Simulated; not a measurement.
# Mg (Im-3m): an equation of state far from equilibrium, part 2 of 2

Aim: energy and pressure of Mg (Im-3m) over a wide range of volumes, and a fit.

DFT PBE, scalar-relativistic, plane waves, PAW.

## (6) Volume × 0.84

input.yaml reads:

```yaml
crystal:
  lattice:
    - [-1.6888644429, 1.6888644429, 1.6888644429]
    - [1.6888644429, -1.6888644429, 1.6888644429]
    - [1.6888644429, 1.6888644429, -1.6888644429]
  atoms:
    - { symbol: Mg, position: [0.0, 0.0, 0.0] }
basis:
  ecutwfc: 420
  ecutrho_ratio: 4
kpoints:
  mp_grid: { grid: [18, 18, 18] }
hamiltonian:
  xc: pbe
scf:
  occupations: { method: gaussian, width: 0.05 }
output:
  forces: true
  stress: true
  eigenvalues: true
```

Command:

```
> dft run input.yaml --threads 1 --pin off --max-ram 2560MiB --backend cpu --events-out ev --progress --plain --runs-dir out
```

Log:

```text
Warning: RAYON_NUM_THREADS=1 ignored (pool sized by the plan → 1); use --threads N
Engine: dft, x86_64-unknown-linux-gnu
Pseudopotentials: kind: paw
Pseudopotential: Mg, paw, valence charge 10, recommended cutoff 420 eV (normal), Mg.paw
Functional definition: PBE
  parameter kappa = 0.804
  parameter beta = 0.06672455060314922
  exchange = pbe_x(kappa = kappa, mu = beta*pi^2/3)
  correlation = pbe_c(beta = beta)
Crystal: 1 atoms, lattice volume = 19.268 Å³
Basis set: ecut = 420 eV, 369 PW (Γ), exchange–correlation on 40×40×40 points (8 copies of the dense FFT grid, shifted against one another)
Bands: 9, of which v1, the nominal top of the filled ones, is band 5 counted from 1 (4 counted from 0)
Symmetry: 48 space group operations
Space group: Im-3m (ITA 229), of the structure as read, at distance tolerance 2.7e-5 Å
k-points: 195 of 5832
Non-local potential: Mg, projectors of the file, l = 0: 3, l = 1: 2, l = 2: 1
PAW form: soft (Blöchl's): semilocal exchange-correlation on the pseudo side does not see the compensation charge
PAW one-centre angular grid: Mg, 110 points (default); XC on 64 Gauss nodes
Initial density: superposition of atomic densities (neutral atoms: chi_scale 0, normalization atom), corrected by the library's trained network
Initial wavefunctions: pseudopotential atomic-orbital guess
Functional: x = pbe(κ = 0.804, μ = 0.2195149727645171), c = pbe(β = 0.06672455060314922)
SCF iter   1: F=—  HF=-1923.688280 eV  |F-HF|=—  |Δ(HF+E_count)|=         —  Δρ=2.63e-4  dr2=3.42e-6  ethr=1.77e-3  ⟨swp⟩=5.9  Hψ=12530  notcnv=0
preconditioner: auto → none  [metal: Δε(μ)=0.003 eV  Ē_g=11.197 eV  σ=0.050 eV  W_gap=0.03  n_scr=0 (ndim 8)  ℏωp=12.0 eV  f_vac=0.000  D(μ)=0.66/eV (n_scr^D=0)]
SCF iter   2: F=—  HF=-1923.688355 eV  |F-HF|=—  |Δ(HF+E_count)|=   7.44e-5  Δρ=2.10e-4  dr2=2.67e-6  ethr=3.42e-8  ⟨swp⟩=3.3  Hψ=5026  notcnv=0
SCF iter   3: F=—  HF=-1923.688354 eV  |F-HF|=—  |Δ(HF+E_count)|=   6.42e-7  Δρ=7.89e-5  dr2=2.97e-7  ethr=2.67e-8  ⟨swp⟩=2.0  Hψ=2624  notcnv=0  defer=3
SCF iter   4: F=—  HF=-1923.688356 eV  |F-HF|=—  |Δ(HF+E_count)|=   1.42e-6  Δρ=4.78e-5  dr2=1.45e-7  ethr=2.97e-9  ⟨swp⟩=2.0  Hψ=2713  notcnv=0  defer=3
iter 5 did not close the SCF: its close was put off for the readings that it lacked (scf_convergence_deferred on its scf_iter line)
SCF iter   5: F=-1923.688355 eV  HF=-1923.688356 eV  |F-HF|=3.80e-8  |Δ(HF+E_count)|=   1.76e-7  Δρ=1.68e-5  dr2=1.63e-8  ethr=1.45e-9  ⟨swp⟩=2.0  Hψ=2521  notcnv=0  defer=3
SCF iter   6: F=-1923.688356 eV  HF=-1923.688356 eV  |F-HF|=3.31e-9  |Δ(HF+E_count)|=   2.19e-8  Δρ=4.98e-6  dr2=1.32e-9  ethr=1.63e-10  ⟨swp⟩=2.2  Hψ=6243  notcnv=0
SCF 1 converged in 6 iterations: F = -1923.688356 eV  dr2 = 1.32e-9
SCF converged after 6 iterations
Free energy (F): -1923.688356 eV
Harris-Foulkes:  -1923.688356 eV  (|F-HF|=3.31e-9)
Internal energy: -1923.687533 eV  (E = F + TS)
E sigma→0 (E₀):  -1923.687944 eV
Entropy (-TS):   -0.000823 eV (-0.823 meV/atom)
Fermi energy:    7.238187 eV
--- Per-component energies (eV) ---
  E_band       = -340.814910
  E_kinetic    = 76.079690
  E_local      = -1549.392589  (includes V_loc(G=0)·N_el)
  E_nonlocal   = 95.737821
  E_hartree    = 550.811087
  E_xc         = -29.156966
  E_vxc        = -37.648521  (∫ρ·V_xc dr)
  E_paw        = -292.043102  (= ΣΔE_a)
  E_vpaw       = -27.212145  (= ΣTr[D̂ρ^β])
  E_aug_tail   = -0.000004  (compensation charges beyond the density's cutoff)
  E_ewald      = -775.723471
  E_smearing   = -0.000823  (= −TS)
  E_closure    = -0.000000  (closes the sum)
  Σ components = -1923.688356   (vs F -1923.688356, Δ=0.00e0)
--- Forces (eV/Å), atoms counted from 1 ---
  atom   1  Mg     0.00000000     0.00000000     0.00000000
  max |Σ_I F_I| component: 2.62e-32 eV/Å
--- Stress (GPa, compression-positive) ---
        8.674081       0.000000       0.000000
        0.000000       8.674081       0.000000
        0.000000       0.000000       8.674081
  P = ⅓ Tr σ = 8.6741 GPa (86.741 kbar)
--- Band table (eV; the first three rows and the last of 195) ---
  k-point 0: bands = ["-68.5862", "-35.3057", "-35.3057", "-35.3057", "-0.5073", "21.4616", "21.4616", "21.4616", "23.6680"]
  k-point 1: bands = ["-68.5860", "-35.3077", "-35.3064", "-35.3057", "-0.4251", "20.5626", "21.0185", "21.1884", "22.9017"]
  k-point 2: bands = ["-68.5854", "-35.3133", "-35.3083", "-35.3057", "-0.1793", "18.5921", "20.1412", "20.6029", "21.9780"]
  k-point 194: bands = ["-68.5728", "-35.3529", "-35.3529", "-35.3529", "11.2657", "11.2657", "11.6477", "11.6477", "11.6477"]
```

Run time: 3.5 s. Hardware: 1 thread of AMD EPYC (Zen 3), shared host; peak memory 0.3 GiB.

Read off: volume 19.268 Å³/atom, pressure 8.67 GPa, a metal on this mesh.

## (7) Volume × 0.8

input.yaml, as its differences from that of step 6:

```diff
@@ -2,5 +2,5 @@
   lattice:
-    - [-1.6888644429, 1.6888644429, 1.6888644429]
-    - [1.6888644429, -1.6888644429, 1.6888644429]
-    - [1.6888644429, 1.6888644429, -1.6888644429]
+    - [-1.6616199296, 1.6616199296, 1.6616199296]
+    - [1.6616199296, -1.6616199296, 1.6616199296]
+    - [1.6616199296, 1.6616199296, -1.6616199296]
   atoms:
```

Command:

```
> dft run input.yaml --threads 1 --pin off --max-ram 2560MiB --backend cpu --events-out ev --progress --plain --runs-dir out
```

Log:

```text
Warning: RAYON_NUM_THREADS=1 ignored (pool sized by the plan → 1); use --threads N
Engine: dft, x86_64-unknown-linux-gnu
Pseudopotentials: kind: paw
Pseudopotential: Mg, paw, valence charge 10, recommended cutoff 420 eV (normal), Mg.paw
Functional definition: PBE
  parameter kappa = 0.804
  parameter beta = 0.06672455060314922
  exchange = pbe_x(kappa = kappa, mu = beta*pi^2/3)
  correlation = pbe_c(beta = beta)
Crystal: 1 atoms, lattice volume = 18.351 Å³
Basis set: ecut = 420 eV, 369 PW (Γ), exchange–correlation on 40×40×40 points (8 copies of the dense FFT grid, shifted against one another)
Bands: 9, of which v1, the nominal top of the filled ones, is band 5 counted from 1 (4 counted from 0)
Symmetry: 48 space group operations
Space group: Im-3m (ITA 229), of the structure as read, at distance tolerance 2.6e-5 Å
k-points: 195 of 5832
Non-local potential: Mg, projectors of the file, l = 0: 3, l = 1: 2, l = 2: 1
PAW form: soft (Blöchl's): semilocal exchange-correlation on the pseudo side does not see the compensation charge
PAW one-centre angular grid: Mg, 110 points (default); XC on 64 Gauss nodes
Initial density: superposition of atomic densities (neutral atoms: chi_scale 0, normalization atom), corrected by the library's trained network
Initial wavefunctions: pseudopotential atomic-orbital guess
Functional: x = pbe(κ = 0.804, μ = 0.2195149727645171), c = pbe(β = 0.06672455060314922)
SCF iter   1: F=—  HF=-1923.628897 eV  |F-HF|=—  |Δ(HF+E_count)|=         —  Δρ=2.58e-4  dr2=4.11e-6  ethr=1.77e-3  ⟨swp⟩=5.8  Hψ=12514  notcnv=0
preconditioner: auto → none  [metal: Δε(μ)=0.019 eV  Ē_g=11.539 eV  σ=0.050 eV  W_gap=0.21  n_scr=0 (ndim 8)  ℏωp=12.3 eV  f_vac=0.000  D(μ)=0.62/eV (n_scr^D=0)]
SCF iter   2: F=—  HF=-1923.628927 eV  |F-HF|=—  |Δ(HF+E_count)|=   3.02e-5  Δρ=1.86e-4  dr2=2.17e-6  ethr=4.11e-8  ⟨swp⟩=3.0  Hψ=4738  notcnv=0
SCF iter   3: F=—  HF=-1923.628929 eV  |F-HF|=—  |Δ(HF+E_count)|=   1.76e-6  Δρ=5.25e-5  dr2=1.55e-7  ethr=2.17e-8  ⟨swp⟩=2.0  Hψ=2710  notcnv=0  defer=3
SCF iter   4: F=—  HF=-1923.628930 eV  |F-HF|=—  |Δ(HF+E_count)|=   5.76e-7  Δρ=4.31e-5  dr2=1.08e-7  ethr=1.55e-9  ⟨swp⟩=2.9  Hψ=2708  notcnv=0  defer=3
iter 5 did not close the SCF: its close was put off for the readings that it lacked (scf_convergence_deferred on its scf_iter line)
SCF iter   5: F=-1923.628929 eV  HF=-1923.628929 eV  |F-HF|=2.68e-8  |Δ(HF+E_count)|=   1.36e-7  Δρ=1.46e-5  dr2=1.08e-8  ethr=1.08e-9  ⟨swp⟩=2.0  Hψ=2521  notcnv=0  defer=3
SCF iter   6: F=-1923.628929 eV  HF=-1923.628929 eV  |F-HF|=2.11e-9  |Δ(HF+E_count)|=   1.60e-8  Δρ=4.04e-6  dr2=8.25e-10  ethr=1.08e-10  ⟨swp⟩=2.0  Hψ=5406  notcnv=0
SCF 1 converged in 6 iterations: F = -1923.628929 eV  dr2 = 8.25e-10
SCF converged after 6 iterations
Free energy (F): -1923.628929 eV
Harris-Foulkes:  -1923.628929 eV  (|F-HF|=2.11e-9)
Internal energy: -1923.628154 eV  (E = F + TS)
E sigma→0 (E₀):  -1923.628542 eV
Entropy (-TS):   -0.000775 eV (-0.775 meV/atom)
Fermi energy:    7.723776 eV
--- Per-component energies (eV) ---
  E_band       = -335.744879
  E_kinetic    = 76.475253
  E_local      = -1529.132990  (includes V_loc(G=0)·N_el)
  E_nonlocal   = 95.752761
  E_hartree    = 542.975177
  E_xc         = -29.381565
  E_vxc        = -37.949537  (∫ρ·V_xc dr)
  E_paw        = -291.874276  (= ΣΔE_a)
  E_vpaw       = -26.839621  (= ΣTr[D̂ρ^β])
  E_aug_tail   = -0.000004  (compensation charges beyond the density's cutoff)
  E_ewald      = -788.442510
  E_smearing   = -0.000775  (= −TS)
  E_closure    = -0.000000  (closes the sum)
  Σ components = -1923.628929   (vs F -1923.628929, Δ=0.00e0)
--- Forces (eV/Å), atoms counted from 1 ---
  atom   1  Mg     0.00000000     0.00000000     0.00000000
  max |Σ_I F_I| component: 2.47e-32 eV/Å
--- Stress (GPa, compression-positive) ---
       12.204515       0.000000      -0.000000
        0.000000      12.204515       0.000000
       -0.000000      -0.000000      12.204515
  P = ⅓ Tr σ = 12.2045 GPa (122.045 kbar)
--- Band table (eV; the first three rows and the last of 195) ---
  k-point 0: bands = ["-68.0512", "-34.7636", "-34.7636", "-34.7636", "-0.2601", "22.3047", "22.3047", "22.3047", "24.5677"]
  k-point 1: bands = ["-68.0509", "-34.7659", "-34.7644", "-34.7636", "-0.1752", "21.3970", "21.8442", "22.0534", "23.7775"]
  k-point 2: bands = ["-68.0501", "-34.7727", "-34.7667", "-34.7636", "0.0789", "19.3790", "20.9348", "21.4970", "22.8773"]
  k-point 194: bands = ["-68.0344", "-34.8197", "-34.8197", "-34.8197", "11.7498", "11.7498", "12.3037", "12.3037", "12.3037"]
```

It took 3.4 s on 1 thread of AMD EPYC (Zen 3), shared host; peak memory 0.3 GiB.

Read off: volume 18.351 Å³/atom, pressure 12.20 GPa, metallic.

## (8) Volume × 0.76

input.yaml reads:

```yaml
crystal:
  lattice:
    - [-1.6334514382, 1.6334514382, 1.6334514382]
    - [1.6334514382, -1.6334514382, 1.6334514382]
    - [1.6334514382, 1.6334514382, -1.6334514382]
  atoms:
    - { symbol: Mg, position: [0.0, 0.0, 0.0] }
basis:
  ecutwfc: 420
  ecutrho_ratio: 4
kpoints:
  mp_grid: { grid: [20, 20, 20] }
hamiltonian:
  xc: pbe
scf:
  occupations: { method: gaussian, width: 0.05 }
output:
  forces: true
  stress: true
  eigenvalues: true
```

Command:

```
> dft run input.yaml --threads 1 --pin off --max-ram 2560MiB --backend cpu --events-out ev --progress --plain --runs-dir out
```

Log:

```text
Warning: RAYON_NUM_THREADS=1 ignored (pool sized by the plan → 1); use --threads N
Engine: dft, x86_64-unknown-linux-gnu
Pseudopotentials: kind: paw
Pseudopotential: Mg, paw, valence charge 10, recommended cutoff 420 eV (normal), Mg.paw
Functional definition: PBE
  parameter kappa = 0.804
  parameter beta = 0.06672455060314922
  exchange = pbe_x(kappa = kappa, mu = beta*pi^2/3)
  correlation = pbe_c(beta = beta)
Crystal: 1 atoms, lattice volume = 17.433 Å³
Basis set: ecut = 420 eV, 321 PW (Γ), exchange–correlation on 40×40×40 points (8 copies of the dense FFT grid, shifted against one another)
Bands: 9, of which v1, the nominal top of the filled ones, is band 5 counted from 1 (4 counted from 0)
Symmetry: 48 space group operations
Space group: Im-3m (ITA 229), of the structure as read, at distance tolerance 2.6e-5 Å
k-points: 256 of 8000
Non-local potential: Mg, projectors of the file, l = 0: 3, l = 1: 2, l = 2: 1
PAW form: soft (Blöchl's): semilocal exchange-correlation on the pseudo side does not see the compensation charge
PAW one-centre angular grid: Mg, 110 points (default); XC on 64 Gauss nodes
Initial density: superposition of atomic densities (neutral atoms: chi_scale 0, normalization atom), corrected by the library's trained network
Initial wavefunctions: pseudopotential atomic-orbital guess
Functional: x = pbe(κ = 0.804, μ = 0.2195149727645171), c = pbe(β = 0.06672455060314922)
SCF iter   1: F=—  HF=-1923.549749 eV  |F-HF|=—  |Δ(HF+E_count)|=         —  Δρ=2.53e-4  dr2=3.19e-6  ethr=1.77e-3  ⟨swp⟩=5.8  Hψ=16392  notcnv=0
preconditioner: auto → none  [metal: Δε(μ)=0.036 eV  Ē_g=11.915 eV  σ=0.050 eV  W_gap=0.39  n_scr=0 (ndim 8)  ℏωp=12.6 eV  f_vac=0.000  D(μ)=0.30/eV (n_scr^D=0)]
SCF iter   2: F=—  HF=-1923.549762 eV  |F-HF|=—  |Δ(HF+E_count)|=   1.31e-5  Δρ=1.66e-4  dr2=1.45e-6  ethr=3.19e-8  ⟨swp⟩=2.8  Hψ=6052  notcnv=0
SCF iter   3: F=—  HF=-1923.549769 eV  |F-HF|=—  |Δ(HF+E_count)|=   6.67e-6  Δρ=1.78e-4  dr2=1.80e-6  ethr=1.45e-8  ⟨swp⟩=2.0  Hψ=3567  notcnv=0  defer=3
SCF iter   4: F=—  HF=-1923.549767 eV  |F-HF|=—  |Δ(HF+E_count)|=   2.29e-6  Δρ=7.03e-5  dr2=2.83e-7  ethr=1.45e-8  ⟨swp⟩=2.0  Hψ=3311  notcnv=0  defer=3
iter 5 did not close the SCF: its close was put off for the readings that it lacked (scf_convergence_deferred on its scf_iter line)
SCF iter   5: F=-1923.549766 eV  HF=-1923.549766 eV  |F-HF|=5.02e-11  |Δ(HF+E_count)|=   4.23e-7  Δρ=6.03e-7  dr2=1.60e-11  ethr=2.83e-9  ⟨swp⟩=2.0  Hψ=3546  notcnv=0  defer=3
SCF iter   6: F=-1923.549766 eV  HF=-1923.549766 eV  |F-HF|=3.96e-11  |Δ(HF+E_count)|=  1.53e-10  Δρ=5.75e-7  dr2=1.57e-11  ethr=1.00e-12  ⟨swp⟩=1.2  Hψ=7042  notcnv=0
SCF 1 converged in 6 iterations: F = -1923.549766 eV  dr2 = 1.57e-11
SCF converged after 6 iterations
Free energy (F): -1923.549766 eV
Harris-Foulkes:  -1923.549766 eV  (|F-HF|=3.96e-11)
Internal energy: -1923.549394 eV  (E = F + TS)
E sigma→0 (E₀):  -1923.549580 eV
Entropy (-TS):   -0.000373 eV (-0.373 meV/atom)
Fermi energy:    8.343936 eV
--- Per-component energies (eV) ---
  E_band       = -330.231203
  E_kinetic    = 76.908520
  E_local      = -1507.549837  (includes V_loc(G=0)·N_el)
  E_nonlocal   = 95.774589
  E_hartree    = 534.665233
  E_xc         = -29.624517
  E_vxc        = -38.275399  (∫ρ·V_xc dr)
  E_paw        = -291.684360  (= ΣΔE_a)
  E_vpaw       = -26.419695  (= ΣTr[D̂ρ^β])
  E_aug_tail   = -0.000003  (compensation charges beyond the density's cutoff)
  E_ewald      = -802.039018
  E_smearing   = -0.000373  (= −TS)
  E_closure    = -0.000000  (closes the sum)
  Σ components = -1923.549766   (vs F -1923.549766, Δ=0.00e0)
--- Forces (eV/Å), atoms counted from 1 ---
  atom   1  Mg     0.00000000     0.00000000    -0.00000000
  max |Σ_I F_I| component: 2.88e-32 eV/Å
--- Stress (GPa, compression-positive) ---
       16.560096       0.000000       0.000000
       -0.000000      16.560096       0.000000
        0.000000      -0.000000      16.560096
  P = ⅓ Tr σ = 16.5601 GPa (165.601 kbar)
--- Band table (eV; the first three rows and the last of 256) ---
  k-point 0: bands = ["-67.4711", "-34.1746", "-34.1746", "-34.1746", "0.0170", "23.2238", "23.2238", "23.2238", "25.5483"]
  k-point 1: bands = ["-67.4708", "-34.1769", "-34.1754", "-34.1746", "0.0883", "22.4727", "22.8245", "23.0344", "24.7949"]
  k-point 2: bands = ["-67.4699", "-34.1836", "-34.1776", "-34.1746", "0.3016", "20.6756", "21.9978", "22.5846", "24.0473"]
  k-point 255: bands = ["-67.4498", "-34.2417", "-34.2417", "-34.2417", "12.2782", "12.2782", "13.0260", "13.0260", "13.0260"]
```

Run time: 3.2 s. Hardware: 1 thread of AMD EPYC (Zen 3), shared host; peak memory 0.31 GiB.

This gives: volume 17.433 Å³/atom, pressure 16.56 GPa, metallic.

## (9) Volume × 0.72

input.yaml, as its differences from that of step 8:

```diff
@@ -2,5 +2,5 @@
   lattice:
-    - [-1.6334514382, 1.6334514382, 1.6334514382]
-    - [1.6334514382, -1.6334514382, 1.6334514382]
-    - [1.6334514382, 1.6334514382, -1.6334514382]
+    - [-1.6042764033, 1.6042764033, 1.6042764033]
+    - [1.6042764033, -1.6042764033, 1.6042764033]
+    - [1.6042764033, 1.6042764033, -1.6042764033]
   atoms:
```

Command:

```
> dft run input.yaml --threads 1 --pin off --max-ram 2560MiB --backend cpu --events-out ev --progress --plain --runs-dir out
```

Log:

```text
Warning: RAYON_NUM_THREADS=1 ignored (pool sized by the plan → 1); use --threads N
Engine: dft, x86_64-unknown-linux-gnu
Pseudopotentials: kind: paw
Pseudopotential: Mg, paw, valence charge 10, recommended cutoff 420 eV (normal), Mg.paw
Functional definition: PBE
  parameter kappa = 0.804
  parameter beta = 0.06672455060314922
  exchange = pbe_x(kappa = kappa, mu = beta*pi^2/3)
  correlation = pbe_c(beta = beta)
Crystal: 1 atoms, lattice volume = 16.516 Å³
Basis set: ecut = 420 eV, 321 PW (Γ), exchange–correlation on 40×40×40 points (8 copies of the dense FFT grid, shifted against one another)
Bands: 9, of which v1, the nominal top of the filled ones, is band 5 counted from 1 (4 counted from 0)
Symmetry: 48 space group operations
Space group: Im-3m (ITA 229), of the structure as read, at distance tolerance 2.5e-5 Å
k-points: 256 of 8000
Non-local potential: Mg, projectors of the file, l = 0: 3, l = 1: 2, l = 2: 1
PAW form: soft (Blöchl's): semilocal exchange-correlation on the pseudo side does not see the compensation charge
PAW one-centre angular grid: Mg, 110 points (default); XC on 64 Gauss nodes
Initial density: superposition of atomic densities (neutral atoms: chi_scale 0, normalization atom), corrected by the library's trained network
Initial wavefunctions: pseudopotential atomic-orbital guess
Functional: x = pbe(κ = 0.804, μ = 0.2195149727645171), c = pbe(β = 0.06672455060314922)
SCF iter   1: F=—  HF=-1923.439826 eV  |F-HF|=—  |Δ(HF+E_count)|=         —  Δρ=2.51e-4  dr2=1.98e-6  ethr=1.77e-3  ⟨swp⟩=5.7  Hψ=16297  notcnv=0
preconditioner: auto → none  [metal: Δε(μ)=0.037 eV  Ē_g=12.318 eV  σ=0.050 eV  W_gap=0.40  n_scr=0 (ndim 8)  ℏωp=12.9 eV  f_vac=0.000  D(μ)=0.28/eV (n_scr^D=0)]
SCF iter   2: F=—  HF=-1923.439844 eV  |F-HF|=—  |Δ(HF+E_count)|=   1.83e-5  Δρ=1.49e-4  dr2=7.68e-7  ethr=1.98e-8  ⟨swp⟩=3.0  Hψ=6222  notcnv=0
SCF iter   3: F=—  HF=-1923.439852 eV  |F-HF|=—  |Δ(HF+E_count)|=   7.80e-6  Δρ=1.93e-4  dr2=1.86e-6  ethr=7.68e-9  ⟨swp⟩=2.0  Hψ=3569  notcnv=0  defer=3
SCF iter   4: F=—  HF=-1923.439849 eV  |F-HF|=—  |Δ(HF+E_count)|=   2.64e-6  Δρ=8.23e-5  dr2=3.43e-7  ethr=7.68e-9  ⟨swp⟩=2.0  Hψ=3559  notcnv=0  defer=3
iter 5 did not close the SCF: its close was put off for the readings that it lacked (scf_convergence_deferred on its scf_iter line)
SCF iter   5: F=-1923.439849 eV  HF=-1923.439849 eV  |F-HF|=1.24e-8  |Δ(HF+E_count)|=   5.77e-7  Δρ=9.74e-6  dr2=4.70e-9  ethr=3.43e-9  ⟨swp⟩=2.0  Hψ=3559  notcnv=0  defer=3
SCF iter   6: F=-1923.439849 eV  HF=-1923.439849 eV  |F-HF|=1.52e-10  |Δ(HF+E_count)|=   7.69e-9  Δρ=1.11e-6  dr2=5.87e-11  ethr=4.70e-11  ⟨swp⟩=1.2  Hψ=7077  notcnv=0
SCF 1 converged in 6 iterations: F = -1923.439849 eV  dr2 = 5.87e-11
SCF converged after 6 iterations
Free energy (F): -1923.439849 eV
Harris-Foulkes:  -1923.439849 eV  (|F-HF|=1.52e-10)
Internal energy: -1923.439501 eV  (E = F + TS)
E sigma→0 (E₀):  -1923.439675 eV
Entropy (-TS):   -0.000347 eV (-0.347 meV/atom)
Fermi energy:    8.929391 eV
--- Per-component energies (eV) ---
  E_band       = -324.200656
  E_kinetic    = 77.393295
  E_local      = -1484.492171  (includes V_loc(G=0)·N_el)
  E_nonlocal   = 95.809794
  E_hartree    = 525.834990
  E_xc         = -29.888616
  E_vxc        = -38.629929  (∫ρ·V_xc dr)
  E_paw        = -291.472060  (= ΣΔE_a)
  E_vpaw       = -25.951323  (= ΣTr[D̂ρ^β])
  E_aug_tail   = -0.000003  (compensation charges beyond the density's cutoff)
  E_ewald      = -816.624732
  E_smearing   = -0.000347  (= −TS)
  E_closure    = -0.000000  (closes the sum)
  Σ components = -1923.439849   (vs F -1923.439849, Δ=0.00e0)
--- Forces (eV/Å), atoms counted from 1 ---
  atom   1  Mg     0.00000000    -0.00000000     0.00000000
  max |Σ_I F_I| component: 4.01e-32 eV/Å
--- Stress (GPa, compression-positive) ---
       22.030074       0.000000       0.000000
        0.000000      22.030074       0.000000
        0.000000       0.000000      22.030074
  P = ⅓ Tr σ = 22.0301 GPa (220.301 kbar)
--- Band table (eV; the first three rows and the last of 256) ---
  k-point 0: bands = ["-66.8395", "-33.5318", "-33.5318", "-33.5318", "0.3298", "24.2283", "24.2283", "24.2283", "26.6199"]
  k-point 1: bands = ["-66.8391", "-33.5346", "-33.5328", "-33.5318", "0.4038", "23.4667", "23.8118", "24.0564", "25.8400"]
  k-point 2: bands = ["-66.8380", "-33.5428", "-33.5354", "-33.5318", "0.6251", "21.6215", "22.9515", "23.6374", "25.1089"]
  k-point 255: bands = ["-66.8123", "-33.6126", "-33.6126", "-33.6126", "12.8578", "12.8578", "13.8255", "13.8255", "13.8255"]
```

It took 3.8 s on 1 thread of AMD EPYC (Zen 3), shared host; peak memory 0.31 GiB.

Result: volume 16.516 Å³/atom, pressure 22.03 GPa, a metal on this mesh.

## (10) The curve

```
volume (Å³/atom)  energy above the lowest (meV/atom)  pressure (GPa)  gap on the mesh (eV)  space group
          16.516                               334.4            22.0                  0.00        Im-3m
          17.433                               224.5            16.6                  0.00        Im-3m
          18.351                               145.5            12.2                  0.00        Im-3m
          19.268                                86.1             8.7                  0.00        Im-3m
          20.186                                44.9             5.8                  0.00        Im-3m
          21.103                                18.5             3.5                  0.00        Im-3m
          22.021                                 4.3             1.6                  0.00        Im-3m
          22.939                                 0.0             0.0                  0.00        Im-3m
          23.856                                 3.8            -1.3                  0.00        Im-3m
```

## (11) Results

The summary covers parts 1 to 2. Changes of volume or cell count from the first structure of part 1.

```
         quantity             value
range of pressure  -1.3 to 22.0 GPa
         V0 (fit)     22.95 Å³/atom
         B0 (fit)            35 GPa
        B0′ (fit)              3.83
```

What this shows: A third-order Birch-Murnaghan fit follows the points with an rms miss of 0.51 meV/atom. The k mesh is not the same at all volumes. Symmetry fixes shape and sites, so only the volume changes. Other structures may be lower in enthalpy at these pressures.
